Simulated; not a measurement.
**NaF: response to strain**

Aim: deform NaF (equal xx and yy strain of -2 %) and compute stress, forces and field gradients with LAPW, PAW and all-electron datasets made for the crystal.

Method: DFT LDA, scalar-relativistic.

### 1 The starting structure

The structure is cubic, space group Fm-3m (No. 225). The conventional cell has a = 4.647 Å, b = 4.647 Å, c = 4.647 Å, α = 90.00°, β = 90.00°, γ = 90.00°. Na (site symmetry m-3m) has 6 F at 2.32 Å as nearest neighbours. F (site symmetry m-3m) has 6 Na at 2.32 Å as nearest neighbours.

As a file:

```cif
data_structure
_symmetry_space_group_name_H-M 'Fm-3m'
_symmetry_Int_Tables_number 225
_cell_length_a 4.6466
_cell_length_b 4.6466
_cell_length_c 4.6466
_cell_angle_alpha 90.000
_cell_angle_beta 90.000
_cell_angle_gamma 90.000
_cell_volume 100.32
loop_
_atom_site_label
_atom_site_type_symbol
_atom_site_symmetry_multiplicity
_atom_site_Wyckoff_symbol
_atom_site_fract_x
_atom_site_fract_y
_atom_site_fract_z
_atom_site_occupancy
Na1 Na 4 a 0.00000 0.00000 0.00000 1
F1 F 4 b 0.50000 0.00000 0.00000 1
```

The file gives the conventional cell by its symmetry; the runs use the cell typed in the input.

Atoms are numbered in the order of the input: Na1, F2.

### 2 The deformed structure

Space group Fm-3m before, I4/mmm after.

### 3 Full-potential LAPW

Input file input.yaml:

```yaml
crystal:
  lattice:
    - [0.0, 2.276834, 2.3233]
    - [2.276834, 0.0, 2.3233]
    - [2.276834, 2.276834, 0.0]
  atoms:
    - { symbol: Na, position: [0.0, 0.0, 0.0] }
    - { symbol: F, position: [0.5, 0.5, 0.5] }
kpoints:
  mp_grid: { grid: [10, 10, 10] }
  band_path:
    path:
      - [0.0, 0.0, 0.0]
      - [0.0, 0.5, 0.5]
      - [0.25, 0.75, 0.5]
      - [0.0, 0.5, 0.0]
      - [0.0, 0.0, 0.0]
      - [0.5, 0.5, 0.0]
      - [0.37005, 0.62995, 0.0]
      - [-0.37005, 0.37005, 0.0]
      - [0.0, 0.0, 0.0]
    npoints: 5
scf:
  occupations: { method: fermi_dirac, width: 0.02 }
hamiltonian:
  xc: lda
  pseudopotentials: { kind: all_electron, lapw: { basis_error: 0.0005 } }
output:
  forces: true
  stress: true
  eigenvalues: true
```

Run with:

```bash
$ dft run input.yaml --threads 1 --pin off --max-ram 3072MiB --backend cpu --events-out ev --progress --plain --runs-dir out
```

Standard output, shortened:

```text
LAPW: plane waves up to 8.792 Å⁻¹, error target 5.0e-4 eV per atom; small_component_spin mean_spin; F in spheres of 1.133 Å, 7 of its electrons in bands, Dirac shells []; Na in spheres of 1.144 Å, 9 of its electrons in bands, Dirac shells []
[...]
Pseudopotentials: kind: all_electron
Pseudopotential: Na, LAPW, valence charge 9, Koelling and Harmon's equation, gaussian nucleus
Pseudopotential: F, LAPW, valence charge 7, Koelling and Harmon's equation, gaussian nucleus
Functional definition: SPW92
[...]
Crystal: 2 atoms, lattice volume = 24.088 Å³
Basis set: ecut = 294.4953154784884 eV, 283 PW (Γ), exchange–correlation at level 2
Bands: 12, of which v1, the nominal top of the filled ones, is band 8 counted from 1 (7 counted from 0)
Symmetry: 16 space group operations
Space group: I4/mmm (ITA 139), of the structure as read, at distance tolerance 2.9e-5 Å
k-points: 102 of 1000
[...]
SCF iter   1: F=—  HF=-7108.106761 eV  |F-HF|=—  |Δ(HF+E_count)|=         —  Δρ=5.09e-2  dr2=7.73e-1  ethr=4.84e-3  ⟨swp⟩=2.0  Hψ=7855  notcnv=0
[...]
SCF iter   8: F=-7107.266350 eV  HF=-7107.266350 eV  |F-HF|=1.73e-8  |Δ(HF+E_count)|=   2.14e-7  Δρ=5.55e-6  dr2=9.39e-9  ethr=2.16e-9  ⟨swp⟩=2.0  Hψ=3264  notcnv=0
[...]
NSCF: frozen V_eff on 41 k-points
SCF converged after 8 iterations
Free energy (F): -7107.266350 eV
[...]
E sigma→0 (E₀):  -7107.266350 eV
Fermi energy:    3.697364 eV
[...]
--- Forces (eV/Å), atoms counted from 1 ---
  atom   1  Na     0.00000000     0.00000000    -0.00000000
  atom   2  F      0.00000000     0.00000000    -0.00000000
[...]
--- Stress (GPa, compression-positive) ---
       -2.310433       0.000000       0.000000
        0.000000      -2.310433       0.000000
        0.000000       0.000000      -3.865107
  P = ⅓ Tr σ = -2.8287 GPa (-28.287 kbar)
--- Band table (eV; the first three rows and the last of 102) ---
  k-point 0: bands = ["-45.6307", "-18.2185", "-18.0809", "-18.0771", "-18.0771", "0.6062", "0.6065", "0.6065", "6.7439", "19.2809", "19.4338", "19.4338"]
[...]
```

Wall time 11 s (1 thread of Intel Xeon Platinum 8488C (Sapphire Rapids), shared host); peak memory 0.38 GiB.

In short: pressure -2.83 GPa; gap 6.14 eV, direct at Γ.

### 4 PAW on the default files

Input file input.yaml:

```yaml
crystal:
  lattice:
    - [0.0, 2.276834, 2.3233]
    - [2.276834, 0.0, 2.3233]
    - [2.276834, 2.276834, 0.0]
  atoms:
    - { symbol: Na, position: [0.0, 0.0, 0.0] }
    - { symbol: F, position: [0.5, 0.5, 0.5] }
kpoints:
  mp_grid: { grid: [10, 10, 10] }
scf:
  occupations: { method: fermi_dirac, width: 0.02 }
hamiltonian:
  xc: lda
  pseudopotentials: { kind: paw }
output:
  forces: true
  stress: true
  eigenvalues: true
  efg: { contact_densities: true }
```

Run with:

```bash
$ dft run input.yaml --threads 1 --pin off --max-ram 3072MiB --backend cpu --events-out ev --progress --plain --runs-dir out
```

Standard output, shortened:

```text
[...]
Pseudopotentials: kind: paw
Pseudopotential: Na, paw, valence charge 9, recommended cutoff 420 eV (normal)
Pseudopotential: F, paw, valence charge 7, recommended cutoff 420 eV (normal)
[... 1 set-up line as earlier in the session ...]
[...]
Crystal: 2 atoms, lattice volume = 24.088 Å³
Basis set: ecut = 420 eV, 475 PW (Γ)
Bands: 12, of which v1, the nominal top of the filled ones, is band 8 counted from 1 (7 counted from 0)
[... 2 set-up lines as earlier in the session ...]
k-points: 102 of 1000
[...]
SCF iter   1: F=—  HF=-2263.101938 eV  |F-HF|=—  |Δ(HF+E_count)|=         —  Δρ=1.94e-2  dr2=6.28e-2  ethr=1.77e-3  ⟨swp⟩=5.9  Hψ=6816  notcnv=0
[...]
SCF iter   6: F=-2263.078536 eV  HF=-2263.078536 eV  |F-HF|=3.11e-9  |Δ(HF+E_count)|=   5.72e-8  Δρ=4.83e-6  dr2=3.42e-9  ethr=6.25e-10  ⟨swp⟩=5.0  Hψ=5143  notcnv=0
[...]
Fermi energy:    3.915205 eV
[...]
--- Forces (eV/Å), atoms counted from 1 ---
  atom   1  Na    -0.00000000     0.00000000    -0.00000000
  atom   2  F      0.00000000     0.00000000     0.00000000
[...]
--- Stress (GPa, compression-positive) ---
       -2.346671       0.000000       0.000000
        0.000000      -2.346671       0.000000
        0.000000      -0.000000      -3.894645
  P = ⅓ Tr σ = -2.8627 GPa (-28.627 kbar)
--- PAW observables at the nuclei: V_zz in 10²¹ V/m², potentials from the cell's mean, atoms counted from 1 ---
  atom   1  Na V_zz =    +0.271909   η = 0.0000   by run symmetry: allowed
            electrostatic potential = -976.282272 V   contact ρ = 5836.678136 e/Å³
  atom   2  F  V_zz =    +0.165190   η = 0.0000   by run symmetry: allowed
            electrostatic potential = -734.925071 V   contact ρ = 3083.817724 e/Å³
--- Band table (eV; the first three rows and the last of 102) ---
  k-point 0: bands = ["-45.4149", "-18.0053", "-17.8712", "-17.8670", "-17.8670", "0.8178", "0.8190", "0.8190", "6.9677", "19.5017", "19.6544", "19.6544"]
[...]
```

Run time: 1.9 s. Hardware: 1 thread of Intel Xeon Platinum 8488C (Sapphire Rapids), shared host; peak memory 0.35 GiB.

Result: pressure -2.86 GPa; gap on the k mesh 6.15 eV; Vzz Na1 0.27 (η = 0.00), F2 0.17 (η = 0.00) (10²¹ V/m²).

### 5 All-electron PAW on datasets made for the crystal

Edit input.yaml of step 4 so:

```diff
@@ -14,3 +14,3 @@
   xc: lda
-  pseudopotentials: { kind: paw }
+  pseudopotentials: { kind: all_electron, datasets: crystal }
 output:
```

Run with:

```bash
$ dft run input.yaml --threads 1 --pin off --max-ram 3072MiB --backend cpu --events-out ev --progress --plain --runs-dir out
```

Standard output, shortened:

```text
[...]
[... 1 set-up line as earlier in the session ...]
Pseudopotential: Na, paw, valence charge 9, recommended cutoff 300 eV (normal), Koelling and Harmon's equation, gaussian nucleus
Pseudopotential: F, paw, valence charge 7, recommended cutoff 300 eV (normal), Koelling and Harmon's equation, gaussian nucleus
[... 1 set-up line as earlier in the session ...]
[...]
Crystal: 2 atoms, lattice volume = 24.088 Å³
Basis set: ecut = 300 eV, 283 PW (Γ)
Bands: 12, of which v1, the nominal top of the filled ones, is band 8 counted from 1 (7 counted from 0)
[... 2 set-up lines as earlier in the session ...]
k-points: 102 of 1000
[...]
SCF iter   1: F=—  HF=-7108.037518 eV  |F-HF|=—  |Δ(HF+E_count)|=         —  Δρ=9.51e-2  dr2=2.29e0  ethr=1.45e-2  ⟨swp⟩=2.8  Hψ=6690  notcnv=0
[...]
--- Forces (eV/Å), atoms counted from 1 ---
  atom   1  Na    -0.00000000    -0.00000000     0.00000000
  atom   2  F      0.00000000    -0.00000000     0.00000000
[...]
--- Stress (GPa, compression-positive) ---
       -2.309611       0.000000       0.000000
        0.000000      -2.309611       0.000000
        0.000000       0.000000      -3.864223
  P = ⅓ Tr σ = -2.8278 GPa (-28.278 kbar)
--- PAW observables at the nuclei: V_zz in 10²¹ V/m², potentials from the cell's mean, atoms counted from 1 ---
  atom   1  Na V_zz =    +0.280781   η = 0.0000   by run symmetry: allowed
            electrostatic potential = -974.274246 V   contact ρ = 5839.455328 e/Å³
  atom   2  F  V_zz =    +0.164993   η = 0.0000   by run symmetry: allowed
            electrostatic potential = -732.889337 V   contact ρ = 3084.808015 e/Å³
--- Band table (eV; the first three rows and the last of 102) ---
  k-point 0: bands = ["-45.6309", "-18.2186", "-18.0811", "-18.0773", "-18.0773", "0.6062", "0.6064", "0.6064", "6.7439", "19.2809"]
[...]
```

Run time: 11 s. Hardware: 1 thread of Intel Xeon Platinum 8488C (Sapphire Rapids), shared host; peak memory 0.45 GiB.

In short: pressure -2.83 GPa; gap on the k mesh 6.14 eV; Vzz Na1 0.28 (η = 0.00), F2 0.16 (η = 0.00) (10²¹ V/m²).

### 6 Stress and forces compared

Stress (GPa, compression positive):

| method | xx | yy | zz | yz | xz | xy |
| --- | --- | --- | --- | --- | --- | --- |
| LAPW | -2.31 | -2.31 | -3.87 | 0.00 | 0.00 | 0.00 |
| PAW | -2.35 | -2.35 | -3.89 | 0.00 | 0.00 | 0.00 |
| crystal datasets | -2.31 | -2.31 | -3.86 | 0.00 | 0.00 | 0.00 |

| method | pressure (GPa) | gap on the k mesh (eV) | Vzz Na1 (10²¹ V/m²) | Vzz F2 (10²¹ V/m²) | SCF cycles, all passes |
| --- | --- | --- | --- | --- | --- |
| LAPW | -2.83 | 6.14 | – | – | 8 |
| PAW | -2.86 | 6.15 | 0.27 | 0.17 | 6 |
| crystal datasets | -2.83 | 6.14 | 0.28 | 0.16 | 10 |

### 7 Results

```
                                 quantity                                              value
                                 pressure  LAPW -2.83, PAW -2.86, crystal datasets -2.83 GPa
largest shear or deviatoric stress (LAPW)                                           1.04 GPa
```

In words: The largest part of the stress beyond the pressure is 1.04 GPa in size, in the zz component; the atoms are carried along and not relaxed. No run of the undeformed cell stands beside it, so the pressure holds what the given cell had before the change. PAW: stress within 0.04 GPa of LAPW. Crystal datasets: stress within 0.01 GPa of LAPW.
